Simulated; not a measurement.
# Sr: element swaps in one structure, part 3 of 3

Aim: put other elements on the sites of Sr (Sr → Be; Sr → Cd), relax each crystal within the symmetry of the start, and see how size, gap and stability follow.

DFT r2SCAN, scalar-relativistic, plane waves, PAW.

## Step 10: Relaxation repeated from the new cell (Cd)

The COD cell was measured well above room temperature, so it is larger than a cold one.

Contents of input.yaml:

```yaml
crystal:
  lattice:
    - [-1.7683619877, 1.7683619877, 1.7683619877]
    - [1.7683619877, -1.7683619877, 1.7683619877]
    - [1.7683619877, 1.7683619877, -1.7683619877]
  atoms:
    - { symbol: Cd, position: [0.0, 0.0, 0.0] }
basis:
  ecutwfc: 500
kpoints:
  mp_grid: { grid: [16, 16, 16] }
hamiltonian:
  xc: r2scan
scf:
  occupations: { method: gaussian, width: 0.1 }
output:
  forces: true
  stress: true
  eigenvalues: true
  write_density: true
  write_potential: true
  elf: true
  volumetric_format: npy
relax:
  adjacent_minimum: "off"
  f_tol: 0.01
  max_steps: 60
  cell: { stress_tol: 0.1 }
```

Launch:

```console
> dft run input.yaml --threads 1 --pin off --max-ram 1331MiB --backend cpu --events-out ev --progress --plain --runs-dir out
```

Output:

```text
Warning: RAYON_NUM_THREADS=1 ignored (pool sized by the plan → 1); use --threads N
Engine: dft, aarch64-unknown-linux-gnu
Pseudopotentials: kind: paw
Pseudopotential: Cd, paw, valence charge 20, recommended cutoff 500 eV (meta_gga), Cd.paw
Functional definition: r2SCAN
  parameter k0 = 0.174
  parameter k1 = 0.065
  parameter a1 = 4.9479
  exchange = r2scan_x(k0 = k0, k1 = k1, a1 = a1)
  correlation = r2scan_c
Crystal: 1 atoms, lattice volume = 22.119 Å³
Basis set: ecut = 500 eV, 555 PW (Γ), exchange–correlation on 96×96×96 points (64 copies of the dense FFT grid, shifted against one another)
Bands: 14, of which v1, the nominal top of the filled ones, is band 10 counted from 1 (9 counted from 0)
Symmetry: 48 space group operations
Space group: Im-3m (ITA 229), of the structure as read, at distance tolerance 2.8e-5 Å
k-points: 145 of 4096
Non-local potential: Cd, projectors of the file, l = 0: 3, l = 1: 2, l = 2: 2, l = 3: 1
PAW form: soft (Blöchl's): semilocal exchange-correlation on the pseudo side does not see the compensation charge
PAW frozen core: Cd, regenerated for the run's functional (the file was generated under x = pbe(κ = 0.804, μ = 0.2195149727645171), c = pbe(β = 0.06672455060314922))
PAW one-centre angular grid: Cd, 590 points (default); XC on 160 Gauss nodes
Initial density: superposition of atomic densities (neutral atoms: chi_scale 0, normalization atom), corrected by the library's trained network
Initial wavefunctions: pseudopotential atomic-orbital guess
Functional: x = r2scan, c = r2scan; τ floored in thin density (d = 2e-4 eV/Å³)
SCF iter   1: F=—  HF=-8268.097890 eV  |F-HF|=—  |Δ(HF+E_count)|=         —  Δρ=6.28e-3  dr2=5.15e-3  dr2_τ=5.47e-3  ethr=1.77e-3  ⟨swp⟩=5.0  Hψ=10216  notcnv=0
preconditioner: auto → none  [insulator: Δε(μ)=0.125 eV  Ē_g=17.371 eV  σ=0.100 eV  W_gap=0.51  n_scr=12 (ndim 8)  ℏωp=27.4 eV  f_vac=0.000  D(μ)=0.20/eV (n_scr^D=0)  ε∞_Penn≈3.5]
SCF iter   2: F=—  HF=-8268.098183 eV  |F-HF|=—  |Δ(HF+E_count)|=   2.93e-4  Δρ=3.18e-3  dr2=4.49e-4  dr2_τ=2.34e-4  ethr=2.57e-5  ⟨swp⟩=2.5  Hψ=4019  notcnv=0  defer=7
SCF iter   3: F=—  HF=-8268.098246 eV  |F-HF|=—  |Δ(HF+E_count)|=   6.22e-5  Δρ=1.15e-3  dr2=1.01e-4  dr2_τ=1.61e-5  ethr=2.24e-6  ⟨swp⟩=2.6  Hψ=3714  notcnv=0  defer=7
SCF iter   4: F=—  HF=-8268.098264 eV  |F-HF|=—  |Δ(HF+E_count)|=   1.82e-5  Δρ=1.23e-4  dr2=1.77e-6  dr2_τ=4.05e-7  ethr=5.05e-7  ⟨swp⟩=2.4  Hψ=2810  notcnv=0  defer=7
SCF iter   5: F=—  HF=-8268.098266 eV  |F-HF|=—  |Δ(HF+E_count)|=   2.52e-6  Δρ=3.13e-5  dr2=1.28e-7  dr2_τ=4.49e-9  ethr=8.85e-9  ⟨swp⟩=2.0  Hψ=2894  notcnv=0  defer=7
SCF iter   6: F=-8268.098266 eV  HF=-8268.098266 eV  |F-HF|=1.68e-9  |Δ(HF+E_count)|=   2.63e-8  Δρ=2.62e-6  dr2=8.08e-10  dr2_τ=6.37e-11  ethr=5.00e-10  ⟨swp⟩=8.5  Hψ=12160  notcnv=0
SCF 1 converged in 6 iterations: F = -8268.098266 eV  dr2 = 8.08e-10
relax step   1: F+E_penalty+E_count = -8268.09826637 eV  Δ(F+E_penalty+E_count) = +0.000e0 eV  max|allowed force component| = 0.000e0 eV/Å  Δτ_max = 0.0000 Å  P = -0.033 GPa  Ω = 22.119 Å³  (6 SCF iters, dr2 threshold 1.00e-7 eV, accepted)
Initial density: handed on by an earlier stage of this run
Initial wavefunctions: pseudopotential atomic-orbital guess (no wavefunctions were taken with the density)
iter 1 solved again at ethr=4.73e-10 eV; its pass at ethr=3.10e-3 eV (dr2=9.47e-8 eV) is discarded
SCF iter   1: F=—  HF=-8268.098266 eV  |F-HF|=—  |Δ(HF+E_count)|=         —  Δρ=2.66e-6  dr2=8.38e-10  dr2_τ=6.25e-11  ethr=4.73e-10  ⟨swp⟩=3.6  Hψ=16749  notcnv=0
preconditioner: auto → none  [insulator: Δε(μ)=0.147 eV  Ē_g=17.294 eV  σ=0.100 eV  W_gap=0.62  n_scr=12 (ndim 8)  ℏωp=27.4 eV  f_vac=0.000  D(μ)=0.20/eV (n_scr^D=0)  ε∞_Penn≈3.5]
SCF iter   2: F=—  HF=-8268.098266 eV  |F-HF|=—  |Δ(HF+E_count)|=   1.87e-9  Δρ=1.14e-6  dr2=1.34e-10  dr2_τ=2.42e-11  ethr=4.19e-12  ⟨swp⟩=2.4  Hψ=3356  notcnv=0
SCF iter   3: F=-8268.098266 eV  HF=-8268.098266 eV  |F-HF|=1.55e-10  |Δ(HF+E_count)|=  4.09e-10  Δρ=6.44e-7  dr2=3.73e-11  dr2_τ=3.67e-12  ethr=1.00e-12  ⟨swp⟩=6.3  Hψ=9425  notcnv=0
SCF 2 converged in 3 iterations: F = -8268.098266 eV  dr2 = 3.73e-11
relax step   2: F+E_penalty+E_count = -8268.09826637 eV  Δ(F+E_penalty+E_count) = -7.076e-10 eV  max|allowed force component| = 0.000e0 eV/Å  Δτ_max = 0.0000 Å  P = -0.033 GPa  Ω = 22.119 Å³  stress off target by 3.30e-2 GPa  SCF on the basis re-selected at this cell (its energy is not comparable with the rows above)  (3 SCF iters)
basis re-selected at this cell: Δ(F+E_penalty+E_count) = -7.076e-10 eV, ΔP = -0.000 GPa vs the last step (what re-selecting the basis moved, of the pressure what is left beyond the Pulay correction that the steps carried, after the strain that the cell walked since its last selection, with what the two solves' SCF thresholds leave and, on support functions, any second-order correction that the steps lacked; it is no measure of the basis error at this ecutwfc). This SCF's stress stands 3.30e-2 GPa from its target on what of the cell is left free (relax.cell.stress_tol is 1.00e-1 GPa) and its largest allowed force component is 0.00e0 eV/Å (relax.f_tol is 1.00e-2 eV/Å): within both
SCF converged after 3 iterations
Free energy (F): -8268.098266 eV
Harris-Foulkes:  -8268.098266 eV  (|F-HF|=1.55e-10)
Internal energy: -8268.097262 eV  (E = F + TS)
E sigma→0 (E₀):  -8268.097764 eV
Entropy (-TS):   -0.001005 eV (-1.005 meV/atom)
Fermi energy:    14.305660 eV
--- Per-component energies (eV) ---
  E_band       = -426.046157
  E_kinetic    = 505.518444
  E_local      = -2962.111644  (includes V_loc(G=0)·N_el)
  E_nonlocal   = 32.893971
  E_hartree    = 1392.949020
  E_xc         = -168.746066
  E_vxc        = -246.887904  (∫ρ·V_xc dr)
  E_paw        = -4104.634392  (= ΣΔE_a)
  E_vpaw       = -558.983300  (= ΣTr[D̂ρ^β])
  E_aug_tail   = 0.000006  (compensation charges beyond the density's cutoff)
  E_vtau       = 17.626338  (kinetic-family band-sum trace: ∫τ·v_τ [+ j·A + Jᵃ·Aᵃ] dr)
  E_ewald      = -2963.401829
  E_core_change = -0.564771  (= ΣΔE_core)
  E_smearing   = -0.001005  (= −TS)
  E_closure    = 0.000000  (closes the sum)
  Σ components = -8268.098266   (vs F -8268.098266, Δ=0.00e0)
--- Forces (eV/Å), atoms counted from 1 ---
  atom   1  Cd     0.00000000    -0.00000000     0.00000000
  max |Σ_I F_I| component: 1.50e-29 eV/Å
--- Stress (GPa, compression-positive) ---
       -0.032974       0.000000      -0.000000
        0.000000      -0.032974      -0.000000
        0.000000      -0.000000      -0.032974
  P = ⅓ Tr σ = -0.0330 GPa (-0.330 kbar)
--- Band table (eV; the first three rows and the last of 145) ---
  k-point 0: bands = ["-91.8107", "-51.9273", "-51.9273", "-51.9273", "4.4872", "4.4872", "4.4872", "5.1224", "5.1337", "5.1337", "29.5639", "29.5639", "29.5639", "31.2223"]
  k-point 1: bands = ["-91.8106", "-51.9287", "-51.9278", "-51.9273", "4.4743", "4.4911", "4.5243", "5.1172", "5.1341", "5.2365", "28.7313", "29.3860", "29.4781", "30.4240"]
  k-point 2: bands = ["-91.8103", "-51.9327", "-51.9294", "-51.9272", "4.4376", "4.4850", "4.6316", "5.0793", "5.1356", "5.5879", "26.4844", "28.5335", "29.1939", "29.2671"]
  k-point 144: bands = ["-91.8052", "-51.9567", "-51.9567", "-51.9567", "3.9840", "3.9840", "5.4630", "5.4630", "5.4630", "17.8071", "17.8071", "17.8071", "20.4223", "22.4580"]
--- Relaxed structure (1 steps of the walk, 1 accepted, 1 SCFs on fresh bases) ---
  F+E_penalty+E_count = -8268.09826637 eV   max|allowed force component| = 0.000e0 eV/Å   (the final SCF, on the basis selected at the relaxed cell)
  cell:  # Å, volume = 22.1194 Å³
    - [-1.7683619877, 1.7683619877, 1.7683619877]
    - [1.7683619877, -1.7683619877, 1.7683619877]
    - [1.7683619877, 1.7683619877, -1.7683619877]
  atoms:
    - { symbol: Cd, position: [0.0, 0.0, 0.0] }
```

Run time: 19 s. Hardware: 1 thread of Arm Neoverse N1, shared host; peak memory 0.39 GiB.

Step by step:

```
step  E - E(step 1) (eV/cell)  largest force component (eV/Å)  pressure (GPa)  volume (Å³)
   1                   0.0000                          0.0000           -0.03        22.12
   2                   0.0000                          0.0000           -0.03        22.12
```

Step 1 is the start. Step 2 repeats the geometry before it on a plane-wave basis chosen anew for that cell, so its energy need not be comparable with the rows above.

Lengths and angles in the start's conventional setting:

|  | before | after | change |
| --- | --- | --- | --- |
| a (Å) | 3.537 | 3.537 | 0.0 % |
| b (Å) | 3.537 | 3.537 | 0.0 % |
| c (Å) | 3.537 | 3.537 | 0.0 % |
| volume (Å³/atom) | 22.12 | 22.12 | 0.0 % |
| shortest distance (Å) | 3.063 | 3.063 | 0.0 % |
| space group (0.01 Å) | Im-3m | Im-3m | same |

The run keeps the 48 symmetry operations of the start, so it could not have lowered the symmetry.

The maps below are laid out on this run's own conventional cell (a, b, c = 3.537, 3.537, 3.537 Å).

Density in a lattice plane of the grid's cell (edges 3.54 and 3.54 Å, at 0.000 of the third edge), which holds Cd.

Values in e/Å³, 12 rows by 12 columns:
```
18.20 12.50  4.24  0.97  0.23  0.12  0.10  0.12  0.23  0.97  4.24 12.50
 6.17  4.24  1.51  0.47  0.18  0.11  0.10  0.11  0.18  0.47  1.50  4.24
 1.33  0.97  0.47  0.23  0.13  0.10  0.10  0.10  0.13  0.23  0.47  0.97
 0.26  0.23  0.18  0.13  0.11  0.10  0.10  0.10  0.11  0.13  0.18  0.23
 0.13  0.12  0.11  0.10  0.10  0.10  0.10  0.10  0.10  0.10  0.11  0.12
 0.10  0.10  0.10  0.10  0.10  0.10  0.10  0.10  0.10  0.10  0.10  0.10
 0.13  0.12  0.11  0.10  0.10  0.10  0.10  0.10  0.10  0.10  0.11  0.12
 0.26  0.23  0.18  0.13  0.11  0.10  0.10  0.10  0.11  0.13  0.18  0.23
 1.33  0.97  0.47  0.23  0.13  0.10  0.10  0.10  0.13  0.23  0.47  0.97
 6.17  4.24  1.50  0.47  0.18  0.11  0.10  0.11  0.18  0.47  1.51  4.24
18.20 12.50  4.24  0.97  0.23  0.12  0.10  0.12  0.23  0.97  4.24 12.50
26.50 18.20  6.17  1.33  0.26  0.13  0.10  0.13  0.26  1.33  6.17 18.20
```
Columns run along the first of these edges and rows up along the second, over one cell in 12 and 12 even steps from the bottom left corner. Atoms in the plane (fractional): Cd at (0.00, 0.00).

ELF in the same plane.

Values, 12 rows by 12 columns:
```
0.77 0.65 0.47 0.29 0.17 0.19 0.21 0.19 0.17 0.29 0.47 0.65
0.52 0.47 0.35 0.22 0.18 0.21 0.23 0.21 0.18 0.22 0.35 0.47
0.32 0.29 0.22 0.19 0.21 0.23 0.24 0.23 0.21 0.19 0.22 0.29
0.18 0.17 0.18 0.21 0.23 0.23 0.23 0.23 0.23 0.21 0.18 0.17
0.18 0.19 0.21 0.23 0.23 0.22 0.21 0.22 0.23 0.23 0.21 0.19
0.20 0.21 0.23 0.24 0.23 0.21 0.20 0.21 0.23 0.24 0.23 0.21
0.18 0.19 0.21 0.23 0.23 0.22 0.21 0.22 0.23 0.23 0.21 0.19
0.18 0.17 0.18 0.21 0.23 0.23 0.23 0.23 0.23 0.21 0.18 0.17
0.32 0.29 0.22 0.19 0.21 0.23 0.24 0.23 0.21 0.19 0.22 0.29
0.52 0.47 0.35 0.22 0.18 0.21 0.23 0.21 0.18 0.22 0.35 0.47
0.77 0.65 0.47 0.29 0.17 0.19 0.21 0.19 0.17 0.29 0.47 0.65
0.92 0.77 0.52 0.32 0.18 0.18 0.20 0.18 0.18 0.32 0.52 0.77
```
Columns run along the first of these edges and rows up along the second, over one cell in 12 and 12 even steps from the bottom left corner. Atoms in the plane (fractional): Cd at (0.00, 0.00).

Both are smooth fields of the valence electrons: close to the nuclei they are not physical.

## Step 11: Side by side

| swap | formula | volume (Å³/atom) | a (Å) | b (Å) | c (Å) | gap (eV) | space group |
| --- | --- | --- | --- | --- | --- | --- | --- |
| none | Sr | 55.63 | 4.165 | 4.165 | 4.165 | metal | Im-3m (229) |
| Sr → Be | Be | 7.82 | 2.166 | 2.166 | 2.166 | metal | Im-3m (229) |
| Sr → Cd | Cd | 22.12 | 3.063 | 3.063 | 3.063 | metal | Im-3m (229) |

Lengths are those of the computed cell.

## Step 12: What came out

This closing draws on all 3 parts.

| quantity | value |
| --- | --- |
| Sr → Be (Be) | 7.82 Å³/atom, gap none (metal) |
| Sr → Cd (Cd) | 22.12 Å³/atom, gap none (metal) |
| step 9, run with occupations.method fermi_dirac, occupations.width 0.15 (against step 8) | +1.3 meV/atom |

What this shows: Per atom and against the relaxed parent, Cd is the largest of the new crystals (-60.2 %) and Be the smallest (-85.9 %). All of them are metals at this level.
